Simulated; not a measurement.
# CaNi5: bonding charge in real space

For CaNi5 at its listed geometry, this session asks how the density differs from that of free atoms, which states sit where, how the density follows a moved atom, where an added electron goes and how compression changes the bonding charge.

Program: an electronic-structure code. Level of theory: DFT PBE, scalar-relativistic, plane waves, PAW. These are calculated values, not measurements.

### Step 1. The structure to begin with

It takes space group P6/mmm (No. 191, hexagonal). The conventional cell has a = 4.875 Å, b = 4.875 Å, c = 3.895 Å, α = 90.00°, β = 90.00°, γ = 120.00°. Ca (site symmetry 6/mmm) is surrounded by 18 Ni at 2.81 to 3.12 Å. Ni (site symmetry mmm) is surrounded by 8 Ni at 2.40 to 2.44 Å. Ni (site symmetry -6m2) is surrounded by 9 Ni at 2.40 to 2.81 Å and 3 Ca at 2.81 Å.

Coordinates:

```
Ca Ni
1.0
     4.87494    0.00000    0.00000
    -2.43747    4.22182    0.00000
     0.00000    0.00000    3.89507
Ca Ni
1 5
Direct
  0.00000 0.00000 0.00000
  0.50000 0.00000 0.50000
  0.50000 0.50000 0.50000
  0.00000 0.50000 0.50000
  0.33333 0.66667 0.00000
  0.66667 0.33333 0.00000
```

The structure comes from the Materials Project (structure only).

### Step 2. Self-consistent density

Input file input.yaml:

```yaml
crystal:
  lattice:
    - [4.8749353285, 0.0, 0.0]
    - [-2.4374676643, 4.2218178363, 0.0]
    - [0.0, 0.0, 3.89506798]
  atoms:
    - { symbol: Ca, position: [0.0, 0.0, 0.0] }
    - { symbol: Ni, position: [0.5, 0.0, 0.5], spin: 2.0 }
    - { symbol: Ni, position: [0.5, 0.5, 0.5], spin: 2.0 }
    - { symbol: Ni, position: [0.0, 0.5, 0.5], spin: 2.0 }
    - { symbol: Ni, position: [0.33333333, 0.66666667, 0.0], spin: 2.0 }
    - { symbol: Ni, position: [0.66666667, 0.33333333, 0.0], spin: 2.0 }
magnetization:
  spin_polarized: true
basis:
  ecutwfc: 420
  fft_grid_basis: typed
kpoints:
  mp_grid: { grid: [9, 9, 10] }
hamiltonian:
  xc: pbe
  pseudopotentials: { kind: paw }
scf:
  occupations: { method: gaussian, width: 0.05 }
output:
  forces: true
  stress: true
  eigenvalues: true
  bader: true
  write_density: true
  volumetric_format: npy
  populations: true
  elf: true
```

Run with:

```bash
dft run input.yaml --threads 2 --pin off --max-ram 4096MiB --backend cpu --events-out ev --progress --plain --runs-dir out
```

Log, shortened:

```text
Warning: RAYON_NUM_THREADS=2 ignored (pool sized by the plan → 2); use --threads N
[...]
Pseudopotentials: kind: paw
Pseudopotential: Ca, paw, valence charge 10, recommended cutoff 420 eV (normal), Ca.paw
Pseudopotential: Ni, paw, valence charge 18, recommended cutoff 420 eV (normal), Ni.paw
Functional definition: PBE
[...]
Crystal: 6 atoms, lattice volume = 80.165 Å³
Basis set: ecut = 420 eV, 1579 PW (Γ), exchange–correlation on 72×72×54 points (8 copies of the dense FFT grid, shifted against one another)
Bands: 66, of which v1, the nominal top of the filled ones, is band 50 counted from 1 (49 counted from 0)
Symmetry: 24 space group operations
Space group: P6/mmm (ITA 191), of the structure as read, at distance tolerance 4.3e-5 Å
[...]
       -0.000000      -0.000000       5.391583
  P = ⅓ Tr σ = 4.7955 GPa (47.955 kbar)
--- Band table (eV; the first three rows and the last of 144) ---
[...]
--- Löwdin populations: 6 sites ---
  site symbol       q [e]    m [muB]
     0     Ca      8.6893    -0.0146
     1     Ni     17.9666     0.4981
     2     Ni     17.9666     0.4981
     3     Ni     17.9666     0.4981
     4     Ni     17.9758     0.4406
     5     Ni     17.9758     0.4406
  spilling = 0.014592 (of n_electrons = 100.000000)
--- Bader charges: 6 sites ---
  site symbol  charge [e]  shift [e]    m [muB]
     0     Ca      1.3016     0.0001    -0.0422
     1     Ni     -0.2648     0.0000     0.4734
     2     Ni     -0.2648     0.0000     0.4734
     3     Ni     -0.2648     0.0000     0.4734
     4     Ni     -0.2536     0.0000     0.4166
     5     Ni     -0.2536     0.0000     0.4166
  estimated error of the sums over rays = 6.9e-4 e
```

Run time: 2 min. Hardware: 2 threads of Arm Neoverse N1, shared host; peak memory 0.76 GiB.

### Step 3. The fields of the base run

Density in a lattice plane of the grid's cell (edges 4.87 and 4.87 Å, at 0.000 of the third edge), which holds Ca and Ni.

Ten even steps from '0' (0.13 e/Å³) to '9' (51.87 e/Å³):
```
100000000000000000000001
000000000000000000000000
000000000000000000000000
000000000000000000000000
000000013321000000000000
000000158731000000000000
000001389620000000000000
000001354200000000000000
000000111000000000000000
000000000000000000000000
000000000000000011100000
000000000000000245310000
000000000000002698310000
000000000000013785100000
000000000000012331000000
000000000000000000000000
000000000000000000000000
000000000000000000000000
110000000000000000000000
110000000000000000000001
```
Columns run along the first of these edges and rows up along the second, over one cell in 24 and 20 even steps from the bottom left corner. Atoms in the plane (fractional): Ca at (0.00, 0.00), Ni at (0.33, 0.67), Ni at (0.67, 0.33).

ELF in the same plane.

Ten even steps from '0' (0.07) to '9' (0.85):
```
999840012221122210059999
998400111111111100169999
963001111111111100158999
310011122332211100035676
000111234543211100001110
011112357753211110000000
221123577642112221110111
221123455421112221111112
221123333211122111111112
221112221112221112221112
221111111122111233332112
221111112221112455432112
211101112221124677532112
000000001111235775321111
001110000111234543211100
367653000111223322111001
999985100111111111110036
999996100111111111100489
999995001222112221004899
799972001222222210027999
```
Columns run along the first of these edges and rows up along the second, over one cell in 24 and 20 even steps from the bottom left corner. Atoms in the plane (fractional): Ca at (0.00, 0.00), Ni at (0.33, 0.67), Ni at (0.67, 0.33).

Both are smooth fields of the valence electrons: close to the nuclei they are not physical.

Spin density (up less down) in a lattice plane of the grid's cell (edges 4.87 and 4.87 Å, at 0.000 of the third edge), which holds Ca and Ni.

Values in e/Å³, 12 rows by 12 columns:
```
-0.01  0.00  0.00  0.00  0.00  0.00  0.00  0.00  0.00  0.00  0.00 -0.01
 0.00  0.00  0.00  0.00  0.01  0.02  0.01  0.00  0.00  0.00  0.00  0.00
 0.00  0.00  0.00  0.03  0.35  0.27  0.03  0.00  0.00  0.00  0.00  0.00
 0.00  0.00  0.01  0.35  1.58  0.31  0.01  0.00  0.00  0.00  0.00  0.00
-0.01  0.00  0.02  0.27  0.31  0.03  0.00 -0.01  0.00  0.00  0.00  0.00
-0.01  0.00  0.01  0.03  0.01  0.00 -0.01  0.00  0.01  0.03  0.01  0.00
-0.01  0.00  0.00  0.00  0.00 -0.01  0.00  0.03  0.31  0.27  0.02  0.00
 0.00  0.00  0.00  0.00  0.00  0.00  0.01  0.31  1.58  0.35  0.01  0.00
 0.00  0.00  0.00  0.00  0.00  0.00  0.03  0.27  0.35  0.03  0.00  0.00
 0.00  0.00  0.00  0.00  0.00  0.00  0.01  0.02  0.01  0.00  0.00  0.00
-0.01 -0.01  0.00  0.00  0.00  0.00  0.00  0.00  0.00  0.00  0.00  0.00
-0.01 -0.01  0.00  0.00  0.00 -0.01 -0.01 -0.01  0.00  0.00  0.00 -0.01
```
Columns run along the first of these edges and rows up along the second, over one cell in 12 and 12 even steps from the bottom left corner. Atoms in the plane (fractional): Ca at (0.00, 0.00), Ni at (0.33, 0.67), Ni at (0.67, 0.33).

The reference for the deformation density is the superposition of neutral spherical atoms (taken from a run stopped after its first cycle, not shown).

Deformation density: the crystal less neutral atoms. These are valence pseudo-densities (PAW): inside the atomic spheres they are not the true ones.

Deformation density in a lattice plane of the grid's cell (edges 4.87 and 4.87 Å, at 0.000 of the third edge), which holds Ca and Ni.

Ten even steps from '0' (-61.28 × 10⁻³ e/Å³) to '9' (325.83 × 10⁻³ e/Å³):
```
011111111111111111112110
111111111111111111112111
211111111122111111111222
111111123443211111111111
111112358885211111111111
111113699995211111111111
111124899973111111111111
111125899632111111111111
111124664311111111111111
111122222111111122222111
111111111111111346642111
111111111111123699852111
111111111111137999842111
111111111111259999631111
111111111111258885321111
111111111111234432111111
222211111111122111111111
111121111111111111111111
001121111111111111111111
001111111111111111111110
```
Columns run along the first of these edges and rows up along the second, over one cell in 24 and 20 even steps from the bottom left corner. Atoms in the plane (fractional): Ca at (0.00, 0.00), Ni at (0.33, 0.67), Ni at (0.67, 0.33).

- Ni–Ni (2.40 Å): Δρ is +0.02 e/Å³ at the midpoint.
- Ca–Ni (2.81 Å): Δρ is −0.02 e/Å³ at the midpoint.
- Ca–Ni (3.12 Å): Δρ is −0.02 e/Å³ at the midpoint.
- Outside the cores the largest gain is 0.03 e/Å³, 1.4 Å from a Ni nucleus, and the largest loss 0.04 e/Å³, 1.4 Å from a Ca nucleus.
- In all about 0.12 e an atom is rearranged against the free atoms.
- Bader charges: Ca +1.30 and Ni −0.26 e.

*Metal or insulator at this level?*

It is a metal at this level of theory.

### Step 4. Densities by energy window

The windows are set from the levels of the base run, in eV from its Fermi level.

Input file input.yaml:

```yaml
crystal:
  lattice:
    - [4.8749353285, 0.0, 0.0]
    - [-2.4374676643, 4.2218178363, 0.0]
    - [0.0, 0.0, 3.89506798]
  atoms:
    - { symbol: Ca, position: [0.0, 0.0, 0.0], spin: -0.03 }
    - { symbol: Ni, position: [0.5, 0.0, 0.5], spin: 0.51 }
    - { symbol: Ni, position: [0.5, 0.5, 0.5], spin: 0.51 }
    - { symbol: Ni, position: [0.0, 0.5, 0.5], spin: 0.51 }
    - { symbol: Ni, position: [0.33333333, 0.66666667, 0.0], spin: 0.45 }
    - { symbol: Ni, position: [0.66666667, 0.33333333, 0.0], spin: 0.45 }
magnetization:
  spin_polarized: true
basis:
  ecutwfc: 420
  fft_grid_basis: typed
kpoints:
  mp_grid: { grid: [9, 9, 10] }
hamiltonian:
  xc: pbe
  pseudopotentials: { kind: paw }
scf:
  occupations: { method: gaussian, width: 0.05 }
  n_extra_bands: 9
output:
  forces: true
  stress: false
  eigenvalues: true
  bader: false
  write_density: false
  volumetric_format: npy
  populations: true
  band_densities:
    - { e_range: [-0.25, 0.25] }
    - { e_range: [-1.2, 0.0] }
    - { e_range: [0.0, 1.2] }
    - { e_range: [-7.82, -5.2] }
    - { e_range: [-5.2, -2.6] }
    - { e_range: [-20.8, -20.61] }
  dos:
    e_range: [-30, 8]
    de: 0.02
    method: { smearing: { sigma: 0.03, scheme: gaussian } }
    projected: { site_lists: { Ca: [Ca], Ni: [Ni] } }
checkpoint:
  read: start.run
  write: ck
  compress: false
  write_wavefunctions: false
  write_every: 100000
```

Run with:

```bash
dft run input.yaml --threads 2 --pin off --max-ram 4096MiB --backend cpu --events-out ev --progress --plain --runs-dir out
```

Log:

```text
Warning: the band count 59 (scf.n_extra_bands) hosts the net moment |M| = 2.4000 μB (N_el = 100) but caps the reachable moment at 2·n_bands − N_el = 18.0000 μB, below the 62 bands that the automatic rule leaves for it — a moment growing past the seed, or the majority channel's smearing tail, pins there with fewer empty majority states than that count leaves; raise or omit scf.n_extra_bands unless the cap is intended
Warning: checkpoint.read: spin seed differs: saved b2bd1ee749b1…, current 5ae37d4b52a1…; the loaded state replaces the seed-built initial guess (but the starting_ns of a DFT+U solve that opens without the state's occupation matrices), so the run may converge into the producing seed's basin, or, where the symmetry group that follows from this deck's starting moments and starting_ns does not hold the saved magnetisation, lose that magnetisation at its first build. Where atoms have moved since the state was saved, this difference can also decide whether moments are moved with them. A self-consistent run of this deck without the state starts from its starting moments and, under a DFT+U term, its starting_ns
Warning: RAYON_NUM_THREADS=2 ignored (pool sized by the plan → 2); use --threads N
scf.n_extra_bands = 9 over 50 filled bands (N_el = 100.0): the run solves 59 bands
Engine: dft, aarch64-unknown-linux-gnu
[... 4 set-up lines as earlier in the session ...]
  parameter kappa = 0.804
  parameter beta = 0.06672455060314922
  exchange = pbe_x(kappa = kappa, mu = beta*pi^2/3)
  correlation = pbe_c(beta = beta)
Crystal: 6 atoms, lattice volume = 80.165 Å³
Basis set: ecut = 420 eV, 1579 PW (Γ), exchange–correlation on 72×72×54 points (8 copies of the dense FFT grid, shifted against one another)
Bands: 59, of which v1, the nominal top of the filled ones, is band 50 counted from 1 (49 counted from 0)
[... 2 set-up lines as earlier in the session ...]
Magnetic group: BNS 191.233 (UNI 1463), of the structure as read, at distance tolerance 4.3e-5 Å
k-points: 72 of 810
Non-local potential: Ca, projectors of the file, l = 0: 3, l = 1: 2, l = 2: 2
Non-local potential: Ni, projectors of the file, l = 0: 3, l = 1: 2, l = 2: 3, l = 3: 1
PAW form: soft (Blöchl's): semilocal exchange-correlation on the pseudo side does not see the compensation charge
PAW one-centre angular grid: Ca, 110 points (default); XC on 64 Gauss nodes
PAW one-centre angular grid: Ni, 590 points (default); XC on 64 Gauss nodes
Initial density: read from a saved state, or passed on in memory by an earlier SCF of this step, an earlier step, the calling program or the single point that the run made first
Stability of the state it starts from, as read at its close in the collinear treatment: not read negative (Ritz values of 1 − χ₀K, real part plus size of imaginary part, from 0.77 to 1.0, by its mixing steps under the symmetry group of the SCF that read it); its run was given moments
Starting moments: Σ|m| = 2.46 μB on 6 of 6 sites; this step starts from the density that it was given
Initial wavefunctions: pseudopotential atomic-orbital guess
Functional: x = pbe(κ = 0.804, μ = 0.2195149727645171), c = pbe(β = 0.06672455060314922)
iter 1 solved again at ethr=1.02e-5 eV; its pass at ethr=3.10e-3 eV (dr2=1.02e-2 eV) is discarded
SCF iter   1: F=—  HF=-31016.090187 eV  |F-HF|=—  |Δ(HF+E_count)|=         —  Δρ=3.00e-6 (↑2.21e-6 ↓3.00e-6)  dr2=1.19e-8  dr2_m=3.39e-10  M=2.211 μB ∫|m|=2.684 μB  β_m=0.30  ethr=1.02e-5  ⟨swp⟩=2.0  Hψ=49899  notcnv=0
eigensolver tolerance schedule: the retry pair's looser diagonalisation over-reported the residual by 851169.36 of it (diagonalisation noise at an unbounded share of the residual, at the tolerance the schedule requests for it); recorded, not acted on — ethr = c·dr2/N_el stays at c = 1.0e-1
preconditioner: auto → Kerker (q_TF=auto, 2.831 Å⁻¹)  [metal: Δε(μ)=0.004 eV  Ē_g=7.093 eV  σ=0.050 eV  W_gap=0.04  n_scr=26 (ndim 8)  ℏωp=31.6 eV  f_vac=0.012  D(μ)=5.51/eV (n_scr^D=58)]
spin=Collinear: Kerker preconditioning applied to the charge; magnetization (m = ρ↑ − ρ↓) channel mixes plain (no charge-response kernel on spin).
SCF iter   2: F=—  HF=-31016.090192 eV  |F-HF|=—  |Δ(HF+E_count)|=   5.09e-6  Δρ=3.60e-6 (↑2.58e-6 ↓3.60e-6)  dr2=1.75e-8  dr2_m=2.40e-10  M=2.211 μB ∫|m|=2.684 μB  β_m=0.30  ethr=1.19e-11  ⟨swp⟩=8.2  Hψ=45781  notcnv=0
SCF iter   3: F=-31016.090192 eV  HF=-31016.090192 eV  |F-HF|=2.92e-9  |Δ(HF+E_count)|=   2.20e-9  Δρ=1.38e-6 (↑1.06e-6 ↓1.38e-6)  dr2=2.75e-9  dr2_m=3.77e-11  M=2.211 μB ∫|m|=2.684 μB  ethr=1.19e-11  ⟨swp⟩=1.9  Hψ=22770  notcnv=0
SCF 1 converged in 3 iterations: F = -31016.090192 eV  dr2 = 2.75e-9
NSCF: frozen V_eff on 19 k-points
SCF converged after 3 iterations
Magnetization: 2.2111 μB (51.1056 up, 48.8944 down)
Absolute magnetization: 2.6860 μB (∫|ρ↑−ρ↓|, with the PAW one-centre terms)
Spin contamination: 0.0356 ħ² per cell (⟨S²⟩ above its minimum at these occupations)
Per-site moments (μB) at R_I (Å): [(-0.030798073078833938, 1.160999904980745), (0.51269382479698, 0.9911427257799826), (0.5126938247969799, 0.9911427257799826), (0.5126938247969798, 0.9911427257799826), (0.44899987655393, 0.9911427257799826), (0.44899987655393014, 0.9911427257799826)]
Free energy (F): -31016.090192 eV
Harris-Foulkes:  -31016.090192 eV  (|F-HF|=2.92e-9)
Internal energy: -31016.083310 eV  (E = F + TS)
E sigma→0 (E₀):  -31016.086751 eV
Entropy (-TS):   -0.006882 eV (-1.147 meV/atom)
Fermi energy:    14.730556 eV
--- Per-component energies (eV) ---
  E_band       = -1762.999794
  E_kinetic    = 1697.869501
  E_local      = -21392.272072  (includes V_loc(G=0)·N_el)
  E_nonlocal   = 3244.718332
  E_hartree    = 9052.538625
  E_xc         = -562.572197
  E_vxc        = -719.636524  (∫ρ·V_xc dr)
  E_paw        = -9011.151843  (= ΣΔE_a)
  E_vpaw       = -2698.768085  (= ΣTr[D̂ρ^β])
  E_aug_tail   = 0.002986  (compensation charges beyond the density's cutoff)
  E_ewald      = -14045.216642
  E_smearing   = -0.006882  (= −TS)
  E_closure    = -0.000000  (closes the sum)
  Σ components = -31016.090192   (vs F -31016.090192, Δ=0.00e0)
--- Forces (eV/Å), atoms counted from 1 ---
  atom   1  Ca     0.00000000     0.00000000     0.00000000
  atom   2  Ni    -0.00000000     0.00000000     0.00000000
  atom   3  Ni    -0.00000000     0.00000000    -0.00000000
  atom   4  Ni    -0.00000000     0.00000000     0.00000000
  atom   5  Ni    -0.00000000    -0.00000000     0.00000000
  atom   6  Ni     0.00000000     0.00000000    -0.00000000
  max |Σ_I F_I| component: 2.31e-18 eV/Å
--- Band table (eV; the first three rows and the last of 144) ---
  k-point 0 ↑: bands = ["-88.5757", "-88.5515", "-88.5515", "-88.3415", "-88.3407", "-49.2318", "-49.1246", "-49.0766", "-49.0766", "-48.9956", "-48.9767", "-48.9767", "-48.8707", "-48.7520", "-48.7520", "-48.6903", "-48.6216", "-48.6216", "-48.5980", "-48.5980", "-24.8557", "-5.9687", "-5.9687", "-5.9102", "6.9484", "10.3655", "11.4107", "11.4126", "11.4126", "11.5010", "11.5010", "11.7264", "11.7682", "11.7682", "12.0051", "12.5599", "12.5599", "13.0398", "13.0398", "13.3705", "13.3705", "13.4243", "13.7773", "13.8151", "13.8151", "14.0496", "14.0496", "14.5559", "14.6239", "14.6239", "16.0467", "16.4477", "16.7527", "16.7527", "17.5294", "17.5294", "18.0301", "20.2456", "20.2456"]
  k-point 1 ↑: bands = ["-88.5755", "-88.5515", "-88.5515", "-88.3417", "-88.3407", "-49.2362", "-49.1185", "-49.0762", "-49.0762", "-48.9911", "-48.9782", "-48.9782", "-48.8770", "-48.7519", "-48.7519", "-48.6903", "-48.6201", "-48.6201", "-48.5984", "-48.5984", "-24.8552", "-5.9679", "-5.9679", "-5.9199", "7.0586", "10.3907", "11.1609", "11.3568", "11.3568", "11.5397", "11.5397", "11.7452", "11.8007", "11.8007", "12.3359", "12.6386", "12.6386", "12.9205", "12.9205", "13.3727", "13.5161", "13.5161", "13.7734", "13.8184", "13.8184", "14.0592", "14.0592", "14.5110", "14.5110", "14.5560", "15.7975", "16.0313", "16.7074", "16.7074", "17.4551", "17.4551", "18.4251", "20.4298", "20.4298"]
  k-point 2 ↑: bands = ["-88.5750", "-88.5515", "-88.5515", "-88.3422", "-88.3407", "-49.2471", "-49.1007", "-49.0753", "-49.0753", "-48.9821", "-48.9821", "-48.9799", "-48.8952", "-48.7518", "-48.7518", "-48.6903", "-48.6161", "-48.6161", "-48.5994", "-48.5994", "-24.8537", "-5.9658", "-5.9658", "-5.9451", "7.3826", "10.4444", "10.8260", "11.2365", "11.2365", "11.6486", "11.6486", "11.7864", "11.8909", "11.8909", "12.7581", "12.7581", "12.8039", "12.8039", "12.9026", "13.2263", "13.7564", "13.7564", "13.7633", "13.8270", "13.8270", "14.1111", "14.1111", "14.2151", "14.2151", "14.5560", "14.6500", "15.9793", "16.5703", "16.5703", "17.2701", "17.2701", "19.0561", "20.9238", "20.9238"]
  k-point 71 ↓: bands = ["-87.9231", "-87.9231", "-87.9118", "-87.7852", "-87.7852", "-48.5099", "-48.5099", "-48.3833", "-48.3695", "-48.3676", "-48.3676", "-48.3179", "-48.3179", "-48.2054", "-48.1679", "-48.1679", "-48.1074", "-48.1073", "-48.1073", "-48.1063", "-24.8730", "-6.0320", "-5.9966", "-5.9966", "10.6498", "10.6498", "10.9609", "10.9609", "11.6132", "11.8355", "12.3837", "12.3837", "12.4009", "12.5090", "12.5090", "13.0657", "13.0657", "13.1100", "13.1100", "13.2829", "13.4491", "13.8424", "13.9113", "13.9113", "14.2443", "14.3684", "14.3684", "14.3747", "14.4236", "14.9497", "14.9497", "15.5465", "15.5465", "16.1711", "16.6613", "19.8238", "19.8238", "19.8629", "19.8629"]
--- Löwdin populations: 6 sites ---
  site symbol       q [e]    m [muB]
     0     Ca      8.6893    -0.0146
     1     Ni     17.9666     0.4981
     2     Ni     17.9666     0.4981
     3     Ni     17.9666     0.4981
     4     Ni     17.9758     0.4406
     5     Ni     17.9758     0.4406
  spilling = 0.014592 (of n_electrons = 100.000000)
--- Band densities, each state counted as filled ---
  window                                       electrons  max residual (eV)  cut levels
  e_range: [-0.25, 0.25]             1.027160 + 2.667901             8.5e-5           0
  e_range: [-1.2, 0]                 8.801235 + 8.925926             7.9e-6           0
  e_range: [0, 1.2]                  1.055556 + 3.092593             1.1e-4           0
  e_range: [-7.82, -5.2]             0.903704 + 0.844444             3.8e-6           0
  e_range: [-5.2, -2.6]              8.675309 + 5.503704             4.7e-6           0
  e_range: [-20.8, -20.61]           3.000000 + 3.000000             9.5e-7           0
```

Run time: 47 s. Hardware: 2 threads of Arm Neoverse N1, shared host; peak memory 0.69 GiB.

```csv
window (eV from the Fermi level),what it holds,states a cell (as electrons),main Löwdin character
−20.80 to −20.61 eV,a separate group of bands (semicore or deep states),6.00,Ca 3p (over 95 %)
−7.8 to −5.2 eV,the lower third of the occupied valence band,1.75,Ni 4s (80 %) and Ni 3d (10 %)
−5.2 to −2.6 eV,the middle third of the occupied valence band,14.18,Ni 3d (80 %) and Ni 4s (20 %)
−1.2 to 0.0 eV,the filled states just under the Fermi level,17.73,Ni 3d (over 95 %)
−0.25 to +0.25 eV,the states at the Fermi level,3.69,Ni 3d (90 %)
0.0 to +1.2 eV,the empty states just over the Fermi level,4.15,Ni 3d (80 %) and Ni 4s (15 %)
```

Density of the states at the Fermi level, scaled to one electron a cell, in a lattice plane of the grid's cell (edges 4.87 and 4.87 Å, at 0.000 of the third edge), which holds Ca and Ni.

Ten even steps from '0' (0.00 1/Å³) to '9' (0.64 1/Å³):
```
000000000000000000000000
000000000000000000000000
000000000000000000000000
000000000000000000000000
000000012321000000000000
000000148731000000000000
000001389620000000000000
000001354200000000000000
000000111000000000000000
000000000000000000000000
000000000000000011100000
000000000000000245310000
000000000000002698310000
000000000000013784100000
000000000000012321000000
000000000000000000000000
000000000000000000000000
000000000000000000000000
000000000000000000000000
000000000000000000000000
```
Columns run along the first of these edges and rows up along the second, over one cell in 24 and 20 even steps from the bottom left corner. Atoms in the plane (fractional): Ca at (0.00, 0.00), Ni at (0.33, 0.67), Ni at (0.67, 0.33).

Projected on a minimal set of atomic orbitals (Löwdin), they are Ni 3d (90 %). In space (atomic cells sized by Bader volumes) the density divides as Ni over 95 % and Ca little. It nearly vanishes midway along Ni–Ni contacts. It nearly vanishes midway along Ca–Ni contacts. Its net spin polarisation is −44 % (up less down). 

(Continued in part 2 of 3.)
